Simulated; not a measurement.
# InAs: interstitial N

What does interstitial N do to the electrons of InAs? The defect is relaxed in a supercell and its densities are compared with the perfect crystal's.

Computed with an electronic-structure code (DFT PBE, scalar-relativistic, plane waves, PAW, unless a step's input says otherwise).

### Step 1. The structure to begin with

Symmetry: P6_3mc, No. 186, hexagonal system. The conventional cell has a = 4.311 Å, b = 4.311 Å, c = 7.089 Å, α = 90.00°, β = 90.00°, γ = 120.00°. In (site symmetry 3m) has 4 As at 2.64 to 2.65 Å as nearest neighbours. Around As (site symmetry 3m) lie 4 In at 2.64 to 2.65 Å.

Structure file:

```
In As
1.0
    -6.46710    3.73378    7.08879
     6.46710   -3.73378    7.08879
     6.46710   11.20134   -7.08878
In As
24 24
Cartesian
  -2.1557 1.2446 3.5486
  -2.1557 1.2446 10.6373
  2.1557 1.2446 10.6373
  2.1557 1.2446 3.5486
  6.4671 1.2446 3.5486
  0.0000 4.9784 3.5486
  4.3114 4.9784 3.5486
  -2.1557 8.7122 3.5486
  2.1557 8.7122 3.5486
  8.6228 4.9784 3.5486
  6.4671 8.7122 -3.5402
  6.4671 8.7122 3.5486
  -4.3114 2.4892 7.0930
  2.1557 -1.2446 7.0930
  0.0000 2.4892 0.0042
  0.0000 2.4892 7.0929
  4.3114 2.4892 7.0930
  4.3114 2.4892 0.0042
  2.1557 6.2230 7.0930
  2.1557 6.2230 0.0042
  6.4671 6.2230 0.0042
  0.0000 9.9568 0.0042
  4.3114 9.9567 0.0042
  10.7785 6.2230 0.0042
  -2.1557 1.2446 6.2021
  4.3114 -2.4892 6.2021
  -4.3114 4.9784 6.2021
  2.1557 1.2446 6.2021
  6.4671 1.2446 6.2021
  0.0000 4.9784 6.2021
  4.3114 4.9784 6.2021
  4.3114 4.9784 -0.8867
  2.1557 8.7122 6.2021
  2.1557 8.7122 -0.8867
  6.4671 8.7122 -0.8867
  6.4671 8.7122 6.2021
  2.1557 -1.2446 2.6577
  2.1557 -1.2446 9.7465
  0.0000 2.4892 2.6577
  0.0000 2.4892 9.7465
  -2.1557 6.2230 2.6577
  4.3114 2.4892 2.6577
  8.6228 2.4892 2.6577
  2.1557 6.2230 2.6577
  6.4671 6.2230 2.6577
  0.0000 9.9568 2.6577
  4.3114 9.9567 2.6577
  4.3114 9.9567 -4.4311
```

The runs take a perfect supercell of 48 atoms; the defect goes to fractional position (0.167, 0.750, 0.833).

### Step 2. The perfect supercell

The input, input.yaml:

```yaml
crystal:
  lattice:
    - [-6.4671, 3.733782, 7.088786]
    - [6.4671, -3.733782, 7.088786]
    - [6.4671, 11.201345, -7.088785]
  atoms:
    - { symbol: In, position: [0.416961, 0.083627, 0.0] }
    - { symbol: In, position: [0.916961, 0.583627, 0.0] }
    - { symbol: In, position: [0.750294, 0.91696, 0.166667] }
    - { symbol: In, position: [0.250294, 0.41696, 0.166667] }
    - { symbol: In, position: [0.083628, 0.750294, 0.333333] }
    - { symbol: In, position: [0.583628, 0.250294, 0.333333] }
    - { symbol: In, position: [0.416961, 0.583627, 0.5] }
    - { symbol: In, position: [0.916961, 0.083627, 0.5] }
    - { symbol: In, position: [0.750294, 0.41696, 0.666667] }
    - { symbol: In, position: [0.250294, 0.91696, 0.666667] }
    - { symbol: In, position: [0.083628, 0.250294, 0.833333] }
    - { symbol: In, position: [0.583628, 0.750294, 0.833333] }
    - { symbol: In, position: [0.833627, 0.166961, 0.0] }
    - { symbol: In, position: [0.333627, 0.666961, 0.0] }
    - { symbol: In, position: [0.16696, 0.000294, 0.166667] }
    - { symbol: In, position: [0.66696, 0.500294, 0.166667] }
    - { symbol: In, position: [0.500294, 0.833628, 0.333333] }
    - { symbol: In, position: [0.000294, 0.333628, 0.333333] }
    - { symbol: In, position: [0.833627, 0.666961, 0.5] }
    - { symbol: In, position: [0.333627, 0.166961, 0.5] }
    - { symbol: In, position: [0.16696, 0.500294, 0.666667] }
    - { symbol: In, position: [0.66696, 0.000294, 0.666667] }
    - { symbol: In, position: [0.500294, 0.333628, 0.833333] }
    - { symbol: In, position: [0.000294, 0.833628, 0.833333] }
    - { symbol: As, position: [0.604123, 0.270789, 0.0] }
    - { symbol: As, position: [0.104123, 0.770789, 0.0] }
    - { symbol: As, position: [0.937456, 0.104122, 0.166667] }
    - { symbol: As, position: [0.437456, 0.604122, 0.166667] }
    - { symbol: As, position: [0.27079, 0.937456, 0.333333] }
    - { symbol: As, position: [0.77079, 0.437456, 0.333333] }
    - { symbol: As, position: [0.604123, 0.770789, 0.5] }
    - { symbol: As, position: [0.104123, 0.270789, 0.5] }
    - { symbol: As, position: [0.937456, 0.604122, 0.666667] }
    - { symbol: As, position: [0.437456, 0.104122, 0.666667] }
    - { symbol: As, position: [0.27079, 0.437456, 0.833333] }
    - { symbol: As, position: [0.77079, 0.937456, 0.833333] }
    - { symbol: As, position: [0.020789, 0.354123, 0.0] }
    - { symbol: As, position: [0.520789, 0.854123, 0.0] }
    - { symbol: As, position: [0.354122, 0.187456, 0.166667] }
    - { symbol: As, position: [0.854122, 0.687456, 0.166667] }
    - { symbol: As, position: [0.687456, 0.02079, 0.333333] }
    - { symbol: As, position: [0.187456, 0.52079, 0.333333] }
    - { symbol: As, position: [0.020789, 0.854123, 0.5] }
    - { symbol: As, position: [0.520789, 0.354123, 0.5] }
    - { symbol: As, position: [0.354122, 0.687456, 0.666667] }
    - { symbol: As, position: [0.854122, 0.187456, 0.666667] }
    - { symbol: As, position: [0.687456, 0.52079, 0.833333] }
    - { symbol: As, position: [0.187456, 0.02079, 0.833333] }
basis:
  ecutwfc: 420
  fft_grid_basis: typed
kpoints:
  mp_grid: { grid: [1, 1, 1] }
hamiltonian:
  xc: pbe
  pseudopotentials: { kind: paw }
scf:
  occupations: { method: gaussian, width: 0.05 }
output:
  forces: true
  stress: false
  eigenvalues: true
  bader: false
  write_density: true
  volumetric_format: npy
```

Started as:

```console
$ dft run input.yaml --threads 8 --pin off --max-ram 16384MiB --backend cpu --events-out ev --progress --plain --runs-dir out
```

Log, cut to the lines that bear on the results:

```text
Warning: the atoms were moved onto the symmetric positions of the space group found under crystal.symmetry.tolerance 1.0e-5 (fractional; no operation is sought that the atoms, as they stand in a round, miss by more than twice it, and no atom is moved by as much as it), and the run uses [...]
Warning: RAYON_NUM_THREADS=8 ignored (pool sized by the plan → 8); use --threads N
[...]
Pseudopotentials: kind: paw
Pseudopotential: In, paw, valence charge 13, recommended cutoff 420 eV (normal), In.paw
Pseudopotential: As, paw, valence charge 15, recommended cutoff 420 eV (normal), As.paw
Functional definition: PBE
[...]
Crystal: 48 atoms, lattice volume = 1369.369 Å³
Basis set: ecut = 420 eV, 26801 PW (Γ), exchange–correlation on 144×144×200 points (8 copies of the dense FFT grid, shifted against one another)
[...]
SCF iter   8: F=-250905.780489 eV  HF=-250905.780489 eV  |F-HF|=3.43e-8  |Δ(HF+E_count)|=   1.32e-7  Δρ=1.47e-6  dr2=2.29e-8  ethr=1.49e-11  ⟨swp⟩=10.0  Hψ=1980  notcnv=0
[...]
SCF converged after 8 iterations
Free energy (F): -250905.780489 eV
[...]
E sigma→0 (E₀):  -250905.751317 eV
Entropy (-TS):   -0.058342 eV (-1.215 meV/atom)
Fermi energy:    7.453406 eV
[...]
--- Forces (eV/Å), atoms counted from 1 ---
  atom   1  In    -0.07460753     0.04307468     0.08275523
  atom   2  In    -0.07460753     0.04307468     0.08275523
  atom   3  In    -0.07460753     0.04307468     0.08275523
  atom   4  In    -0.07460753     0.04307468     0.08275523
  atom   5  In    -0.07460753     0.04307468     0.08275523
  atom   6  In    -0.07460753     0.04307468     0.08275523
  atom   7  In    -0.07460753     0.04307468     0.08275523
  atom   8  In    -0.07460753     0.04307468     0.08275523
[...]
--- Band table (eV) ---
[...]
```

Run time: 14 s. Hardware: 8 threads of Arm Neoverse N1, shared host; peak memory 1.8 GiB.

### Step 3. Relaxing the defect cell


input.yaml: that of step 2 with these lines changed.

```diff
@@ -19,3 +19,3 @@
     - { symbol: In, position: [0.833627, 0.166961, 0.0] }
-    - { symbol: In, position: [0.333627, 0.666961, 0.0] }
+    - { symbol: In, position: [0.3346196042, 0.6752596539, 0.0044808891] }
     - { symbol: In, position: [0.16696, 0.000294, 0.166667] }
@@ -26,8 +26,8 @@
     - { symbol: In, position: [0.333627, 0.166961, 0.5] }
-    - { symbol: In, position: [0.16696, 0.500294, 0.666667] }
+    - { symbol: In, position: [0.1717201983, 0.5010252618, 0.6660303459] }
     - { symbol: In, position: [0.66696, 0.000294, 0.666667] }
     - { symbol: In, position: [0.500294, 0.333628, 0.833333] }
-    - { symbol: In, position: [0.000294, 0.833628, 0.833333] }
+    - { symbol: In, position: [-0.0042998816, 0.8334254725, 0.8313394329], spin: 0.5 }
     - { symbol: As, position: [0.604123, 0.270789, 0.0] }
-    - { symbol: As, position: [0.104123, 0.770789, 0.0] }
+    - { symbol: As, position: [0.1044429103, 0.7734232799, -0.0017501202], spin: 0.5 }
     - { symbol: As, position: [0.937456, 0.104122, 0.166667] }
@@ -38,3 +38,3 @@
     - { symbol: As, position: [0.104123, 0.270789, 0.5] }
-    - { symbol: As, position: [0.937456, 0.604122, 0.666667] }
+    - { symbol: As, position: [0.9388902922, 0.605673684, 0.6651675649], spin: 0.5 }
     - { symbol: As, position: [0.437456, 0.104122, 0.666667] }
@@ -53,3 +53,6 @@
     - { symbol: As, position: [0.687456, 0.52079, 0.833333] }
-    - { symbol: As, position: [0.187456, 0.02079, 0.833333] }
+    - { symbol: As, position: [0.1867383339, 0.0235002872, 0.8326918513], spin: 0.5 }
+    - { symbol: "N", position: [0.1659522054, 0.7523194897, 0.8343141339], spin: 0.5 }
+magnetization:
+  spin_polarized: true
 basis:
@@ -67,5 +70,10 @@
   stress: false
-  eigenvalues: true
+  eigenvalues: false
   bader: false
-  write_density: true
+  write_density: false
   volumetric_format: npy
+  populations: true
+relax:
+  adjacent_minimum: "off"
+  max_steps: 30
+  f_tol: 0.05
```

Started as:

```console
$ dft run input.yaml --threads 8 --pin off --max-ram 16384MiB --backend cpu --events-out ev --progress --plain --runs-dir out
```

Log:

```text
settings of this run that can trade accuracy for cost: output.eigenvalues: false. Do not mix this run's numbers with those of runs without the same settings; the input reference describes each key
Warning: RAYON_NUM_THREADS=8 ignored (pool sized by the plan → 8); use --threads N
Engine: dft, aarch64-unknown-linux-gnu
[... 3 set-up lines as earlier in the session ...]
Pseudopotential: N, paw, valence charge 5, recommended cutoff 420 eV (normal), N.paw
[... 1 set-up line as earlier in the session ...]
  parameter kappa = 0.804
  parameter beta = 0.06672455060314922
  exchange = pbe_x(kappa = kappa, mu = beta*pi^2/3)
  correlation = pbe_c(beta = beta)
Crystal: 49 atoms, lattice volume = 1369.369 Å³
Basis set: ecut = 420 eV, 26801 PW (Γ), exchange–correlation on 144×144×200 points (8 copies of the dense FFT grid, shifted against one another)
Bands: 408, of which v1, the nominal top of the filled ones, is band 339 counted from 1 (338 counted from 0)
Symmetry: 1 space group operations
Space group: P1 (ITA 1), of the structure as read, at distance tolerance 1.1e-4 Å
Magnetic group: BNS 1.1 (UNI 1), of the structure as read, at distance tolerance 1.1e-4 Å
k-points: 1
Non-local potential: In, projectors of the file, l = 0: 2, l = 1: 2, l = 2: 2, l = 3: 2
Non-local potential: As, projectors of the file, l = 0: 2, l = 1: 2, l = 2: 3, l = 3: 1
Non-local potential: N, projectors of the file, l = 0: 2, l = 1: 2, l = 2: 1
PAW form: soft (Blöchl's): semilocal exchange-correlation on the pseudo side does not see the compensation charge
PAW one-centre angular grid: In, 590 points (default); XC on 64 Gauss nodes
PAW one-centre angular grid: As, 590 points (default); XC on 64 Gauss nodes
PAW one-centre angular grid: N, 110 points (default); XC on 64 Gauss nodes
Initial density: superposition of atomic densities (chi_scale 0.1, normalization cell, long waves kept (reshape's long-wave potential 0.35 eV rms))
Starting moments: Σ|m| = 2.5 μB on 5 of 49 sites
Initial wavefunctions: pseudopotential atomic-orbital guess
Functional: x = pbe(κ = 0.804, μ = 0.2195149727645171), c = pbe(β = 0.06672455060314922)
SCF iter   1: F=—  HF=-251294.231419 eV  |F-HF|=—  |Δ(HF+E_count)|=         —  Δρ=2.52e-2 (↑2.52e-2 ↓2.27e-2)  dr2=7.43e1  dr2_m=1.12e0  M=0.747 μB ∫|m|=0.904 μB  β_m=0.30  ethr=3.10e-3  ⟨swp⟩=6.0  Hψ=3191  notcnv=0  defer=10
preconditioner: auto → Resta (q_TF=auto, 2.426 Å⁻¹)  ε∞=3.5  [insulator: Δε(μ)=0.081 eV  Ē_g=13.349 eV  σ=0.050 eV  W_gap=0.75  n_scr=316 (ndim 8)  ℏωp=21.0 eV  f_vac=0.028  D(μ)=11.74/eV (n_scr^D=36)  ε∞_Penn≈3.5]
spin=Collinear: Resta preconditioning applied to the charge; magnetization (m = ρ↑ − ρ↓) channel mixes plain (no charge-response kernel on spin).
SCF iter   2: F=—  HF=-251289.493676 eV  |F-HF|=—  |Δ(HF+E_count)|=    4.74e0  Δρ=2.42e-2 (↑2.08e-2 ↓2.42e-2)  dr2=4.76e1  dr2_m=5.80e-1  M=0.432 μB ∫|m|=0.569 μB  β_m=0.30  ethr=3.10e-3  ⟨swp⟩=3.0  Hψ=1416  notcnv=0  defer=122
SCF iter   3: F=—  HF=-251285.942726 eV  |F-HF|=—  |Δ(HF+E_count)|=    3.55e0  Δρ=1.26e-2 (↑1.26e-2 ↓1.26e-2)  dr2=1.57e1  dr2_m=2.86e-1  M=0.971 μB ∫|m|=1.055 μB  β_m=0.30  ethr=3.10e-3  ⟨swp⟩=3.0  Hψ=1281  notcnv=0  defer=122
SCF iter   4: F=—  HF=-251284.961449 eV  |F-HF|=—  |Δ(HF+E_count)|=   9.81e-1  Δρ=1.15e-2 (↑1.02e-2 ↓1.15e-2)  dr2=1.95e1  dr2_m=1.49e-1  M=0.452 μB ∫|m|=0.721 μB  β_m=0.30  ethr=2.32e-3  ⟨swp⟩=3.0  Hψ=1024  notcnv=0  defer=122
SCF iter   5: F=—  HF=-251284.383697 eV  |F-HF|=—  |Δ(HF+E_count)|=   5.78e-1  Δρ=7.32e-3 (↑6.28e-3 ↓7.32e-3)  dr2=5.34e0  dr2_m=8.45e-2  M=0.946 μB ∫|m|=1.078 μB  β_m=0.30  ethr=2.32e-3  ⟨swp⟩=2.5  Hψ=769  notcnv=0  defer=122
SCF iter   6: F=—  HF=-251284.168633 eV  |F-HF|=—  |Δ(HF+E_count)|=   2.15e-1  Δρ=2.44e-3 (↑2.44e-3 ↓2.03e-3)  dr2=1.73e-1  dr2_m=4.41e-2  M=0.875 μB ∫|m|=1.203 μB  β_m=0.30  ethr=7.88e-4  ⟨swp⟩=2.0  Hψ=953  notcnv=0  defer=122
[... 134 lines left out ...]
    - { symbol: In, position: [0.16062009157309662, 0.49937211385794633, 0.6577679892062362] }
    - { symbol: In, position: [0.6697230762691683, -0.007659607828961376, 0.665907940874608] }
    - { symbol: In, position: [0.5089168364183317, 0.33276005401419995, 0.8358908646089133] }
    - { symbol: In, position: [0.015323115182024553, 0.8158026934781174, 0.8577141796987401] }
    - { symbol: As, position: [0.6088952331688346, 0.2812321251169173, 0.007412552578972886] }
    - { symbol: As, position: [0.17207632447813087, 0.754536304911087, 0.11036944110768737] }
    - { symbol: As, position: [0.936209058967253, 0.09831142059614595, 0.16036821072448496] }
    - { symbol: As, position: [0.4156335201513225, 0.6473604821117214, 0.15325066464870343] }
    - { symbol: As, position: [0.27802495907274427, 0.9589352751904906, 0.35480582794174753] }
    - { symbol: As, position: [0.769573686028622, 0.4557293402510854, 0.32988657625706824] }
    - { symbol: As, position: [0.60266214010314, 0.7670010167200848, 0.49390392047582254] }
    - { symbol: As, position: [0.09857265684223493, 0.27647212720389003, 0.48932751201670244] }
    - { symbol: As, position: [0.9401018841750598, 0.6063002748986799, 0.6722589135007127] }
    - { symbol: As, position: [0.44400708074931916, 0.1002195720695188, 0.671460483969348] }
    - { symbol: As, position: [0.26274754025991814, 0.4051335334564113, 0.8107243005275867] }
    - { symbol: As, position: [0.7848882659170795, 0.9326453469173939, 0.8369199570301366] }
    - { symbol: As, position: [0.026655439630938332, 0.3440144312804623, -0.007481935876619314] }
    - { symbol: As, position: [0.5081809132716367, 0.8527391450317903, -0.009674780966470398] }
    - { symbol: As, position: [0.35617663768373786, 0.20571350299110397, 0.16258748817950688] }
    - { symbol: As, position: [0.8716813229180811, 0.6892544123626807, 0.1461485902982916] }
    - { symbol: As, position: [0.6906531673058298, 0.02756607632423777, 0.32558221118145436] }
    - { symbol: As, position: [0.18501552572887098, 0.5239842598016161, 0.3246051946305316] }
    - { symbol: As, position: [0.018760297474625348, 0.8590010139658885, 0.49628418940573427] }
    - { symbol: As, position: [0.5205166750175243, 0.3522784229441823, 0.4903395562057485] }
    - { symbol: As, position: [0.3509799227761303, 0.6832757558211213, 0.6585418940918262] }
    - { symbol: As, position: [0.8477673347135682, 0.18096398399907812, 0.6590201166732059] }
    - { symbol: As, position: [0.6743106029576953, 0.5204497656559268, 0.8181830563508774] }
    - { symbol: As, position: [0.18247716867492636, -0.0002158022994485087, 0.8315044350952281] }
    - { symbol: N, position: [0.09371516049697043, 0.6951666166331196, 0.9613685377194963] }
--- Löwdin populations: 49 sites ---
  site symbol       q [e]    m [muB]
     0     In     12.7209     0.0000
     1     In     12.5872    -0.0000
     2     In     12.7331     0.0000
     3     In     12.7471     0.0000
     4     In     12.7400     0.0000
     5     In     12.7258    -0.0000
     6     In     12.7176     0.0000
     7     In     12.7208     0.0000
     8     In     12.7277     0.0000
     9     In     12.7280     0.0000
    10     In     12.7259     0.0000
    11     In     12.7206     0.0000
    12     In     12.7178     0.0000
    13     In     12.5681     0.0000
    14     In     12.7746     0.0000
    15     In     12.7205    -0.0000
    16     In     12.7224     0.0000
    17     In     12.7255     0.0000
    18     In     12.7233     0.0000
    19     In     12.7089     0.0000
    20     In     12.7256     0.0000
    21     In     12.7258     0.0000
    22     In     12.7274     0.0000
    23     In     12.5882    -0.0000
    24     As     15.2488    -0.0000
    25     As     14.6588    -0.0000
    26     As     15.2357    -0.0000
    27     As     15.1727    -0.0000
    28     As     15.2547    -0.0000
    29     As     15.2428    -0.0000
    30     As     15.2497    -0.0000
    31     As     15.2456    -0.0000
    32     As     15.2554    -0.0000
    33     As     15.2458    -0.0000
    34     As     15.2485    -0.0000
    35     As     15.2491    -0.0000
    36     As     15.2453    -0.0000
    37     As     15.2337    -0.0000
    38     As     15.2304    -0.0000
    39     As     15.2322    -0.0000
    40     As     15.2450    -0.0000
    41     As     15.2490    -0.0000
    42     As     15.2507    -0.0000
    43     As     15.2544    -0.0000
    44     As     15.2534    -0.0000
    45     As     15.2506    -0.0000
    46     As     15.2554    -0.0000
    47     As     15.2473    -0.0000
    48      N      5.7612    -0.0000
  spilling = 0.001419 (of n_electrons = 677.000000)
settings of this run that can trade accuracy for cost: output.eigenvalues: false. Do not mix this run's numbers with those of runs without the same settings; the input reference describes each key
```

Run time: 12 min. Hardware: 8 threads of Arm Neoverse N1, shared host; peak memory 3.1 GiB.

```
step  energy from step 1 (eV)  largest force component (eV/Å)
   1                    0.000                           2.802
   2                   -0.369                           0.528
   3                   -0.581                           0.476
   4                   -0.846                           1.023
   5                   -1.232                           1.315
   6                   -1.657                           1.559
   7                   -2.007                           1.208
   8                   -2.241                           0.823
   9                   -2.452                           0.562
  10                   -2.580                           0.264
  11                   -2.653                           0.192
  12                   -2.697                           0.394
  13                   -2.746                           0.115
  14                   -2.794                           0.212
  15                   -2.830                           0.110
  16                   -2.917                           0.227
  17                   -3.045                           0.338
  18                   -3.079                           0.791
  19                   -3.106                           0.153
  20                   -2.935                           1.230
  21                   -3.135                           0.079
  22                   -3.139                           0.028
```

(Continued in part 2 of 3.)
